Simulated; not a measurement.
# HfHF3: one candidate of a structure search, part 2 of 4

The task: take a trial cell of HfHF3 to zero force and stress.

DFT PBE, scalar-relativistic, plane waves, PAW. Earlier steps stand in the parts before.

## 3. Coarse relaxation

The input, input.yaml:

```yaml
crystal:
  lattice:
    - [3.93221999, 0.0, 0.0]
    - [0.0, 3.93221999, 0.0]
    - [0.0, 0.0, 4.02459999]
  atoms:
    - { symbol: Hf, position: [0.5, 0.5, 0.55898398] }
    - { symbol: H, position: [0.0, 0.0, 0.004599] }
    - { symbol: F, position: [0.0, 0.0, 0.479002] }
    - { symbol: F, position: [0.5, 0.0, 0.95070797] }
    - { symbol: F, position: [0.0, 0.5, 0.95070797] }
basis:
  ecutwfc: 420
kpoints:
  mp_grid: { grid: [4, 4, 4] }
hamiltonian:
  xc: pbe
scf:
  occupations: { method: gaussian, width: 0.1 }
  lower_state_search: "off"
output:
  forces: true
  stress: true
  eigenvalues: true
relax:
  adjacent_minimum: "off"
  f_tol: 0.04
  max_steps: 70
  cell: { stress_tol: 0.4 }
```

Run with:

```
> dft run input.yaml --threads 1 --pin off --max-ram 2560MiB --backend cpu --events-out ev --progress --plain --runs-dir out
```

The log of the run:

```text
Warning: RAYON_NUM_THREADS=1 ignored (pool sized by the plan → 1); use --threads N
Engine: dft, aarch64-unknown-linux-gnu
Pseudopotentials: kind: paw
Pseudopotential: Hf, paw, valence charge 26, recommended cutoff 420 eV (normal), Hf.paw
Pseudopotential: H, paw, valence charge 1, recommended cutoff 420 eV (normal), H.paw
Pseudopotential: F, paw, valence charge 7, recommended cutoff 420 eV (normal), F.paw
Functional definition: PBE
  parameter kappa = 0.804
  parameter beta = 0.06672455060314922
  exchange = pbe_x(kappa = kappa, mu = beta*pi^2/3)
  correlation = pbe_c(beta = beta)
Crystal: 5 atoms, lattice volume = 62.230 Å³
Basis set: ecut = 420 eV, 1221 PW (Γ), exchange–correlation on 54×54×54 points (8 copies of the dense FFT grid, shifted against one another)
Bands: 29, of which v1, the nominal top of the filled ones, is band 24 counted from 1 (23 counted from 0)
Symmetry: 8 space group operations
Space group: P4mm (ITA 99), of the structure as read, at distance tolerance 4.0e-5 Å
k-points: 18 of 64 (time reversal used)
Non-local potential: Hf, projectors of the file, l = 0: 3, l = 1: 2, l = 2: 2, l = 3: 3
Non-local potential: H, projectors of the file, l = 0: 2, l = 1: 1
Non-local potential: F, projectors of the file, l = 0: 2, l = 1: 2, l = 2: 1
PAW form: soft (Blöchl's): semilocal exchange-correlation on the pseudo side does not see the compensation charge
PAW one-centre angular grid: Hf, 590 points (default); XC on 64 Gauss nodes
PAW one-centre angular grid: H, 110 points (default); XC on 64 Gauss nodes
PAW one-centre angular grid: F, 110 points (default); XC on 64 Gauss nodes
Initial density: superposition of atomic densities (neutral atoms: chi_scale 0, normalization atom), corrected by the library's trained network
Initial wavefunctions: pseudopotential atomic-orbital guess
Functional: x = pbe(κ = 0.804, μ = 0.2195149727645171), c = pbe(β = 0.06672455060314922)
SCF iter   1: F=—  HF=-18159.369629 eV  |F-HF|=—  |Δ(HF+E_count)|=         —  Δρ=4.92e-3  dr2=1.61e-2  ethr=1.77e-3  ⟨swp⟩=4.0  Hψ=1723  notcnv=0
preconditioner: auto → Kerker (q_TF=auto, 2.613 Å⁻¹)  [metal: Δε(μ)=0.034 eV  Ē_g=12.732 eV  σ=0.100 eV  W_gap=0.19  n_scr=18 (ndim 8)  ℏωp=29.8 eV  f_vac=0.000  D(μ)=2.82/eV (n_scr^D=26)]
SCF iter   2: F=—  HF=-18159.370736 eV  |F-HF|=—  |Δ(HF+E_count)|=   1.11e-3  Δρ=2.78e-3  dr2=7.29e-3  ethr=3.35e-5  ⟨swp⟩=1.1  Hψ=668  notcnv=0
SCF iter   3: F=—  HF=-18159.370386 eV  |F-HF|=—  |Δ(HF+E_count)|=   3.51e-4  Δρ=9.01e-4  dr2=1.31e-3  ethr=1.52e-5  ⟨swp⟩=2.7  Hψ=852  notcnv=0
SCF iter   4: F=—  HF=-18159.370168 eV  |F-HF|=—  |Δ(HF+E_count)|=   2.17e-4  Δρ=4.72e-4  dr2=2.45e-4  ethr=2.72e-6  ⟨swp⟩=2.2  Hψ=924  notcnv=0
SCF iter   5: F=—  HF=-18159.370069 eV  |F-HF|=—  |Δ(HF+E_count)|=   9.90e-5  Δρ=2.96e-4  dr2=7.28e-5  ethr=5.10e-7  ⟨swp⟩=2.1  Hψ=898  notcnv=0
SCF iter   6: F=—  HF=-18159.370083 eV  |F-HF|=—  |Δ(HF+E_count)|=   1.39e-5  Δρ=9.44e-5  dr2=5.68e-6  ethr=1.52e-7  ⟨swp⟩=2.3  Hψ=875  notcnv=0
SCF iter   7: F=—  HF=-18159.370084 eV  |F-HF|=—  |Δ(HF+E_count)|=   1.07e-6  Δρ=2.65e-5  dr2=3.69e-7  ethr=1.18e-8  ⟨swp⟩=2.0  Hψ=702  notcnv=0
SCF iter   8: F=-18159.370084 eV  HF=-18159.370084 eV  |F-HF|=8.51e-9  |Δ(HF+E_count)|=   2.49e-7  Δρ=6.17e-6  dr2=2.37e-8  ethr=2.08e-10  ⟨swp⟩=5.5  Hψ=2214  notcnv=0
SCF 1 converged in 8 iterations: F = -18159.370084 eV  dr2 = 2.37e-8
relax step   1: F+E_penalty+E_count = -18159.37008447 eV  Δ(F+E_penalty+E_count) = +0.000e0 eV  max|allowed force component| = 2.152e0 eV/Å  Δτ_max = 0.0000 Å  P = -17.463 GPa  Ω = 62.230 Å³  (8 SCF iters, dr2 threshold 1.00e-7 eV, accepted)
Crystal: 5 atoms, lattice volume = 53.865 Å³
Basis set: ecut = 420 eV, 1045 PW (Γ), exchange–correlation on 54×54×54 points (8 copies of the dense FFT grid, shifted against one another)
Initial density: handed on by an earlier stage of this run
Initial wavefunctions: those handed on with the density
SCF iter   1: F=—  HF=-18161.211044 eV  |F-HF|=—  |Δ(HF+E_count)|=         —  Δρ=6.47e-2  dr2=3.47e0  ethr=3.10e-3  ⟨swp⟩=4.2  Hψ=1820  notcnv=0
preconditioner: auto → Kerker (q_TF=auto, 2.676 Å⁻¹)  [metal: Δε(μ)=0.042 eV  Ē_g=13.659 eV  σ=0.100 eV  W_gap=0.23  n_scr=18 (ndim 8)  ℏωp=32.0 eV  f_vac=0.000  D(μ)=3.64/eV (n_scr^D=32)]
SCF iter   2: F=—  HF=-18160.704249 eV  |F-HF|=—  |Δ(HF+E_count)|=   5.07e-1  Δρ=3.07e-2  dr2=3.61e-1  ethr=3.10e-3  ⟨swp⟩=3.6  Hψ=1174  notcnv=0  defer=4
SCF iter   3: F=—  HF=-18160.610998 eV  |F-HF|=—  |Δ(HF+E_count)|=   9.33e-2  Δρ=1.59e-2  dr2=1.38e-1  ethr=7.51e-4  ⟨swp⟩=2.1  Hψ=1017  notcnv=0  defer=5
SCF iter   4: F=—  HF=-18160.590058 eV  |F-HF|=—  |Δ(HF+E_count)|=   2.09e-2  Δρ=8.05e-3  dr2=3.83e-2  ethr=2.87e-4  ⟨swp⟩=2.2  Hψ=1036  notcnv=0  defer=5
SCF iter   5: F=—  HF=-18160.578688 eV  |F-HF|=—  |Δ(HF+E_count)|=   1.14e-2  Δρ=3.06e-3  dr2=6.93e-3  ethr=7.97e-5  ⟨swp⟩=2.0  Hψ=906  notcnv=0  defer=5
SCF iter   6: F=—  HF=-18160.577663 eV  |F-HF|=—  |Δ(HF+E_count)|=   1.03e-3  Δρ=9.13e-4  dr2=6.78e-4  ethr=1.44e-5  ⟨swp⟩=2.6  Hψ=939  notcnv=0  defer=5
SCF iter   7: F=—  HF=-18160.577691 eV  |F-HF|=—  |Δ(HF+E_count)|=   2.78e-5  Δρ=2.97e-4  dr2=6.60e-5  ethr=1.41e-6  ⟨swp⟩=2.3  Hψ=944  notcnv=0  defer=5
SCF iter   8: F=—  HF=-18160.577665 eV  |F-HF|=—  |Δ(HF+E_count)|=   2.65e-5  Δρ=1.04e-4  dr2=6.93e-6  ethr=1.37e-7  ⟨swp⟩=2.6  Hψ=940  notcnv=0  defer=5
SCF iter   9: F=—  HF=-18160.577665 eV  |F-HF|=—  |Δ(HF+E_count)|=   4.17e-7  Δρ=4.39e-5  dr2=8.37e-7  ethr=1.44e-8  ⟨swp⟩=2.4  Hψ=907  notcnv=0  defer=5
SCF iter  10: F=-18160.577665 eV  HF=-18160.577665 eV  |F-HF|=1.25e-7  |Δ(HF+E_count)|=   2.00e-7  Δρ=1.76e-5  dr2=1.87e-7  ethr=1.04e-9  ⟨swp⟩=6.3  Hψ=2251  notcnv=0
SCF 2 converged in 10 iterations: F = -18160.577665 eV  dr2 = 1.87e-7
relax step   2: F+E_penalty+E_count = -18160.57766463 eV  Δ(F+E_penalty+E_count) = -1.208e0 eV  max|allowed force component| = 2.551e0 eV/Å  Δτ_max = 0.1597 Å  P = -5.029 GPa  Ω = 53.865 Å³  energy of the carried Pulay correction = +3.478e-2 eV  (10 SCF iters, dr2 threshold 5.00e-7 eV, accepted)
Crystal: 5 atoms, lattice volume = 52.096 Å³
Basis set: ecut = 420 eV, 1029 PW (Γ), exchange–correlation on 54×54×54 points (8 copies of the dense FFT grid, shifted against one another)
iter 1 solved again at ethr=1.75e-3 eV; its pass at ethr=3.10e-3 eV (dr2=8.38e-1 eV) is discarded
SCF iter   1: F=—  HF=-18161.478674 eV  |F-HF|=—  |Δ(HF+E_count)|=         —  Δρ=4.50e-2  dr2=8.43e-1  ethr=1.75e-3  ⟨swp⟩=1.0  Hψ=2573  notcnv=0
preconditioner: auto → LDOS  [metal: Δε(μ)=0.084 eV  Ē_g=17.245 eV  σ=0.100 eV  W_gap=0.43  n_scr=18 (ndim 8)  ℏωp=34.9 eV  f_vac=0.012  D(μ)=2.81/eV (n_scr^D=26)  β→1.0]
SCF iter   2: F=—  HF=-18161.404388 eV  |F-HF|=—  |Δ(HF+E_count)|=   7.43e-2  Δρ=3.23e-2  dr2=5.02e-1  ethr=1.75e-3  ⟨swp⟩=3.3  Hψ=1130  notcnv=0
preconditioner: auto → Kerker (q_TF=auto, 2.691 Å⁻¹)  [metal: Δε(μ)=0.059 eV  Ē_g=16.981 eV  σ=0.100 eV  W_gap=0.31  n_scr=18 (ndim 8)  ℏωp=34.9 eV  f_vac=0.008  D(μ)=4.43/eV (n_scr^D=56)  β→0.5]
SCF iter   3: F=—  HF=-18161.220602 eV  |F-HF|=—  |Δ(HF+E_count)|=   1.84e-1  Δρ=7.96e-3  dr2=1.92e-2  ethr=1.05e-3  ⟨swp⟩=2.9  Hψ=1206  notcnv=0  defer=7
SCF iter   4: F=—  HF=-18161.219921 eV  |F-HF|=—  |Δ(HF+E_count)|=   6.81e-4  Δρ=3.38e-3  dr2=5.90e-3  ethr=4.00e-5  ⟨swp⟩=2.4  Hψ=947  notcnv=0  defer=7
SCF iter   5: F=—  HF=-18161.220139 eV  |F-HF|=—  |Δ(HF+E_count)|=   2.18e-4  Δρ=1.35e-3  dr2=1.13e-3  ethr=1.23e-5  ⟨swp⟩=2.0  Hψ=767  notcnv=0  defer=7
SCF iter   6: F=—  HF=-18161.219948 eV  |F-HF|=—  |Δ(HF+E_count)|=   1.91e-4  Δρ=8.76e-4  dr2=4.57e-4  ethr=2.36e-6  ⟨swp⟩=2.0  Hψ=903  notcnv=0  defer=7
SCF iter   7: F=—  HF=-18161.219771 eV  |F-HF|=—  |Δ(HF+E_count)|=   1.77e-4  Δρ=1.94e-4  dr2=2.45e-5  ethr=9.52e-7  ⟨swp⟩=2.2  Hψ=929  notcnv=0  defer=7
SCF iter   8: F=—  HF=-18161.219777 eV  |F-HF|=—  |Δ(HF+E_count)|=   6.28e-6  Δρ=8.22e-5  dr2=3.81e-6  ethr=5.10e-8  ⟨swp⟩=2.0  Hψ=930  notcnv=0  defer=7
SCF iter   9: F=—  HF=-18161.219777 eV  |F-HF|=—  |Δ(HF+E_count)|=   1.98e-7  Δρ=3.78e-5  dr2=8.05e-7  ethr=7.94e-9  ⟨swp⟩=2.0  Hψ=807  notcnv=0  defer=7
SCF iter  10: F=-18161.219777 eV  HF=-18161.219777 eV  |F-HF|=3.76e-8  |Δ(HF+E_count)|=   5.50e-8  Δρ=1.30e-5  dr2=1.06e-7  ethr=1.04e-9  ⟨swp⟩=6.3  Hψ=2147  notcnv=0
SCF 3 converged in 10 iterations: F = -18161.219777 eV  dr2 = 1.06e-7
relax step   3: F+E_penalty+E_count = -18161.21977687 eV  Δ(F+E_penalty+E_count) = -6.421e-1 eV  max|allowed force component| = 1.680e0 eV/Å  Δτ_max = 0.1952 Å  P = +6.567 GPa  Ω = 52.096 Å³  energy of the carried Pulay correction = +4.279e-2 eV  (10 SCF iters, dr2 threshold 5.00e-7 eV, accepted)
[... from here on, the SCF cycles and remarks between the steps are left out ...]
relax step   4: F+E_penalty+E_count = -18161.61380682 eV  Δ(F+E_penalty+E_count) = -3.940e-1 eV  max|allowed force component| = 1.049e0 eV/Å  Δτ_max = 0.1927 Å  P = +11.765 GPa  Ω = 53.707 Å³  energy of the carried Pulay correction = +3.549e-2 eV  (9 SCF iters, dr2 threshold 5.00e-7 eV, accepted)
relax step   5: F+E_penalty+E_count = -18162.38091108 eV  Δ(F+E_penalty+E_count) = -7.671e-1 eV  max|allowed force component| = 2.091e0 eV/Å  Δτ_max = 0.1458 Å  P = +4.515 GPa  Ω = 57.510 Å³  energy of the carried Pulay correction = +1.903e-2 eV  (9 SCF iters, dr2 threshold 5.00e-7 eV, accepted)
relax step   6: F+E_penalty+E_count = -18163.62528469 eV  Δ(F+E_penalty+E_count) = -1.244e0 eV  max|allowed force component| = 4.150e0 eV/Å  Δτ_max = 0.1949 Å  P = +3.310 GPa  Ω = 58.871 Å³  energy of the carried Pulay correction = +1.339e-2 eV  (9 SCF iters, dr2 threshold 5.00e-7 eV, accepted)
relax step   7: F+E_penalty+E_count = -18162.39590442 eV  Δ(F+E_penalty+E_count) = +1.229e0 eV  max|allowed force component| = 2.322e1 eV/Å  Δτ_max = 0.1999 Å  P = +20.033 GPa  Ω = 59.322 Å³  energy of the carried Pulay correction = +1.155e-2 eV  (7 SCF iters, dr2 threshold 5.00e-7 eV, rejected (line search))
relax step   8: F+E_penalty+E_count = -18164.05356335 eV  Δ(F+E_penalty+E_count) = -4.283e-1 eV  max|allowed force component| = 3.527e0 eV/Å  Δτ_max = 0.0721 Å  P = -0.510 GPa  Ω = 60.427 Å³  energy of the carried Pulay correction = +7.094e-3 eV  (10 SCF iters, accepted)
relax step   9: F+E_penalty+E_count = -18164.31888013 eV  Δ(F+E_penalty+E_count) = -2.653e-1 eV  max|allowed force component| = 1.115e0 eV/Å  Δτ_max = 0.0975 Å  P = -0.541 GPa  Ω = 61.493 Å³  energy of the carried Pulay correction = +2.876e-3 eV  (8 SCF iters, dr2 threshold 5.00e-7 eV, accepted)
relax step  10: F+E_penalty+E_count = -18164.33695090 eV  Δ(F+E_penalty+E_count) = -1.807e-2 eV  max|allowed force component| = 3.765e-1 eV/Å  Δτ_max = 0.0313 Å  P = -0.415 GPa  Ω = 60.921 Å³  energy of the carried Pulay correction = +5.128e-3 eV  (7 SCF iters, dr2 threshold 5.00e-7 eV, accepted)
relax step  11: F+E_penalty+E_count = -18164.34294378 eV  Δ(F+E_penalty+E_count) = -5.993e-3 eV  max|allowed force component| = 5.299e-2 eV/Å  Δτ_max = 0.0414 Å  P = -0.182 GPa  Ω = 60.661 Å³  energy of the carried Pulay correction = +6.163e-3 eV  (7 SCF iters, dr2 threshold 5.00e-7 eV, accepted)
relax step  12: F+E_penalty+E_count = -18164.34299044 eV  Δ(F+E_penalty+E_count) = -4.666e-5 eV  max|allowed force component| = 2.525e-2 eV/Å  Δτ_max = 0.0115 Å  P = -0.148 GPa  Ω = 60.719 Å³  energy of the carried Pulay correction = +5.930e-3 eV  (6 SCF iters, dr2 threshold 1.75e-7 eV, accepted)
relax step  13: F+E_penalty+E_count = -18164.40681909 eV  Δ(F+E_penalty+E_count) = -6.383e-2 eV  max|allowed force component| = 5.234e-2 eV/Å  Δτ_max = 0.0000 Å  P = +1.329 GPa  Ω = 60.719 Å³  stress off target by 2.24e0 GPa  SCF on the basis re-selected at this cell (its energy is not comparable with the rows above)  (7 SCF iters)
relax step  14: F+E_penalty+E_count = -18164.41249184 eV  Δ(F+E_penalty+E_count) = -5.673e-3 eV  max|allowed force component| = 4.388e-2 eV/Å  Δτ_max = 0.0120 Å  P = +0.170 GPa  Ω = 60.933 Å³  energy of the carried Pulay correction = -1.298e-3 eV  (6 SCF iters, dr2 threshold 5.00e-7 eV, accepted)
relax step  15: F+E_penalty+E_count = -18164.41201923 eV  Δ(F+E_penalty+E_count) = +4.726e-4 eV  max|allowed force component| = 6.433e-3 eV/Å  Δτ_max = 0.0036 Å  P = -0.024 GPa  Ω = 61.077 Å³  energy of the carried Pulay correction = -1.889e-3 eV  (6 SCF iters, dr2 threshold 1.20e-7 eV, accepted)
iter 1 solved again at ethr=1.73e-7 eV; its pass at ethr=3.10e-3 eV (dr2=8.30e-5 eV) is discarded
SCF iter   1: F=—  HF=-18164.414542 eV  |F-HF|=—  |Δ(HF+E_count)|=         —  Δρ=1.73e-4  dr2=2.03e-6  ethr=1.73e-7  ⟨swp⟩=3.3  Hψ=3173  notcnv=0
preconditioner: auto → LDOS  [metal: Δε(μ)=0.083 eV  Ē_g=15.102 eV  σ=0.100 eV  W_gap=0.41  n_scr=18 (ndim 8)  ℏωp=30.1 eV  f_vac=0.041  D(μ)=2.04/eV (n_scr^D=18)  β→1.0]
SCF iter   2: F=—  HF=-18164.414180 eV  |F-HF|=—  |Δ(HF+E_count)|=   3.62e-4  Δρ=6.13e-5  dr2=1.02e-6  ethr=4.22e-9  ⟨swp⟩=2.7  Hψ=1022  notcnv=0
SCF iter   3: F=—  HF=-18164.414179 eV  |F-HF|=—  |Δ(HF+E_count)|=   3.04e-7  Δρ=2.34e-5  dr2=1.60e-7  ethr=2.13e-9  ⟨swp⟩=2.0  Hψ=955  notcnv=0
SCF iter   4: F=—  HF=-18164.414179 eV  |F-HF|=—  |Δ(HF+E_count)|=   3.34e-8  Δρ=6.91e-6  dr2=1.29e-8  ethr=3.33e-10  ⟨swp⟩=2.0  Hψ=955  notcnv=0
SCF iter   5: F=-18164.414179 eV  HF=-18164.414179 eV  |F-HF|=1.51e-9  |Δ(HF+E_count)|=   5.27e-9  Δρ=1.17e-6  dr2=5.90e-10  ethr=6.67e-12  ⟨swp⟩=5.4  Hψ=2072  notcnv=0
SCF 16 converged in 5 iterations: F = -18164.414179 eV  dr2 = 5.90e-10
relax step  16: F+E_penalty+E_count = -18164.41417949 eV  Δ(F+E_penalty+E_count) = -2.160e-3 eV  max|allowed force component| = 7.375e-3 eV/Å  Δτ_max = 0.0000 Å  P = +0.037 GPa  Ω = 61.077 Å³  stress off target by 1.01e-1 GPa  SCF on the basis re-selected at this cell (its energy is not comparable with the rows above)  (5 SCF iters)
basis re-selected at this cell: Δ(F+E_penalty+E_count) = -2.160e-3 eV, ΔP = +0.061 GPa vs the last step (what re-selecting the basis moved, of the pressure what is left beyond the Pulay correction that the steps carried, after the strain that the cell walked since its last selection, with what the two solves' SCF thresholds leave and, on support functions, any second-order correction that the steps lacked; it is no measure of the basis error at this ecutwfc). This SCF's stress stands 1.01e-1 GPa from its target on what of the cell is left free (relax.cell.stress_tol is 4.00e-1 GPa) and its largest allowed force component is 7.37e-3 eV/Å (relax.f_tol is 4.00e-2 eV/Å): within both
SCF converged after 5 iterations
Free energy (F): -18164.414179 eV
Harris-Foulkes:  -18164.414179 eV  (|F-HF|=1.51e-9)
Internal energy: -18164.403966 eV  (E = F + TS)
E sigma→0 (E₀):  -18164.409073 eV
Entropy (-TS):   -0.010214 eV (-2.043 meV/atom)
Fermi energy:    11.000628 eV
--- Per-component energies (eV) ---
  E_band       = -318.584772
  E_kinetic    = 1050.300948
  E_local      = -8180.406430  (includes V_loc(G=0)·N_el)
  E_nonlocal   = -1022.362431
  E_hartree    = 3593.276430
  E_xc         = -545.029433
  E_vxc        = -580.037732  (∫ρ·V_xc dr)
  E_paw        = -7528.372730  (= ΣΔE_a)
  E_vpaw       = 1227.360598  (= ΣTr[D̂ρ^β])
  E_aug_tail   = 0.004905  (compensation charges beyond the density's cutoff)
  E_ewald      = -5531.815225
  E_smearing   = -0.010214  (= −TS)
  E_closure    = -0.000000  (closes the sum)
  Σ components = -18164.414179   (vs F -18164.414179, Δ=0.00e0)
--- Forces (eV/Å), atoms counted from 1 ---
  atom   1  Hf    -0.00000000    -0.00000000     0.00140611
  atom   2  H      0.00000000     0.00000000     0.00502443
  atom   3  F     -0.00000000     0.00000000    -0.00737762
  atom   4  F      0.00000000     0.00000000     0.00046670
  atom   5  F     -0.00000000    -0.00000000     0.00046670
  max |Σ_I F_I| component: 1.37e-5 eV/Å
--- Stress (GPa, compression-positive) ---
        0.100889      -0.000000      -0.000000
       -0.000000       0.100889       0.000000
       -0.000000       0.000000      -0.089604
  P = ⅓ Tr σ = 0.0374 GPa (0.374 kbar)
--- Band table (eV; the first three rows and the last of 18) ---
  k-point 0: bands = ["-53.4179", "-22.3142", "-22.3142", "-21.4590", "-16.9449", "-15.8827", "-15.8482", "-3.4704", "-3.4704", "-3.3383", "-3.3337", "-3.2728", "-3.2728", "-3.2057", "-0.0057", "1.9917", "1.9917", "2.8739", "2.8739", "3.5433", "3.6158", "4.3565", "4.3565", "7.8425", "10.9307", "11.9485", "12.6057", "12.6057", "13.4605"]
  k-point 1: bands = ["-53.4139", "-22.3044", "-22.3044", "-21.5665", "-16.8380", "-15.9089", "-15.8634", "-3.4699", "-3.4699", "-3.3416", "-3.3357", "-3.2659", "-3.2659", "-3.2192", "-0.3363", "2.2018", "2.2018", "2.9524", "2.9524", "3.0761", "3.3706", "4.0654", "4.0654", "9.7309", "11.1035", "11.4192", "11.4192", "12.8634", "13.6204"]
  k-point 2: bands = ["-53.4098", "-22.2946", "-22.2946", "-21.6719", "-16.7096", "-15.9913", "-15.8439", "-3.4693", "-3.4693", "-3.3450", "-3.3376", "-3.2588", "-3.2588", "-3.2316", "-0.6423", "2.4495", "2.4495", "2.7076", "3.1392", "3.2066", "3.2066", "3.5585", "3.5585", "10.5937", "10.5937", "11.2885", "13.2235", "13.7669", "13.8022"]
  k-point 17: bands = ["-53.4086", "-22.5210", "-22.5210", "-21.6645", "-16.7019", "-15.2953", "-15.2953", "-3.4061", "-3.4061", "-3.3383", "-3.3305", "-3.2311", "-3.2311", "-3.2244", "-1.2270", "0.6558", "0.8647", "1.9626", "1.9626", "2.7587", "3.6582", "4.2973", "4.2973", "11.6772", "11.6772", "13.1390", "13.2350", "15.5397", "16.8685"]
--- Relaxed structure (14 steps of the walk, 13 accepted, 2 SCFs on fresh bases) ---
  F+E_penalty+E_count = -18164.41417949 eV   max|allowed force component| = 7.375e-3 eV/Å   (the final SCF, on the basis selected at the relaxed cell)
  cell:  # Å, volume = 61.0770 Å³
    - [4.268284696278682, -7.644319643747651e-34, 1.0224277523512484e-32]
    - [-7.644319643747651e-34, 4.268284696278682, 0.0]
    - [1.0464477400432919e-32, 0.0, 3.3525143053509545]
  atoms:
    - { symbol: Hf, position: [0.5, 0.5, 0.8148501668266225] }
    - { symbol: H, position: [-5.250461331343561e-33, -3.2944368572595385e-83, 0.08960187992395816] }
    - { symbol: F, position: [4.9002673153071215e-33, -3.2944368572595385e-83, 0.3691015814545817] }
    - { symbol: F, position: [0.5, -3.667350386842596e-67, 0.8352236458974187] }
    - { symbol: F, position: [1.141191688622248e-33, 0.5, 0.8352236458974187] }
```

It took 72 s on 1 thread of Arm Neoverse V1, shared host; peak memory 0.35 GiB.

The steps of the relaxation:

```csv
step,energy from step 1 (eV/cell),largest force component (eV/Å),pressure (GPa),volume (Å³)
1,0.0000,2.1515,-17.46,62.23
2,-1.2076,2.5508,-5.03,53.86
3,-1.8497,1.6798,6.57,52.10
4,-2.2437,1.0489,11.77,53.71
5,-3.0108,2.0905,4.52,57.51
6,-4.2552,4.1500,3.31,58.87
7,-3.0258,23.2190,20.03,59.32
8,-4.6835,3.5275,-0.51,60.43
9,-4.9488,1.1145,-0.54,61.49
10,-4.9669,0.3765,-0.41,60.92
11,-4.9729,0.0530,-0.18,60.66
12,-4.9729,0.0252,-0.15,60.72
13,-5.0367,0.0523,1.33,60.72
14,-5.0424,0.0439,0.17,60.93
15,-5.0419,0.0064,-0.02,61.08
16,-5.0441,0.0074,0.04,61.08
```

Step 1 is the start. Steps 13, 16 each repeat the geometry before them on a plane-wave basis chosen anew, so the energy can jump there without any move. Step 7 was tried and not accepted.

|  | before | after | change |
| --- | --- | --- | --- |
| a (Å) | 3.932 | 4.268 | +8.5 % |
| b (Å) | 3.932 | 4.268 | +8.5 % |
| c (Å) | 4.025 | 3.353 | -16.7 % |
| volume (Å³/atom) | 12.45 | 12.22 | -1.9 % |
| shortest distance (Å) | 1.909 | 0.937 | -50.9 % |
| space group (0.01 Å) | P4mm | P4mm | same |

The run keeps the 8 symmetry operations of the start, so it could not have lowered the symmetry.

(Continued in part 3 of 4.)
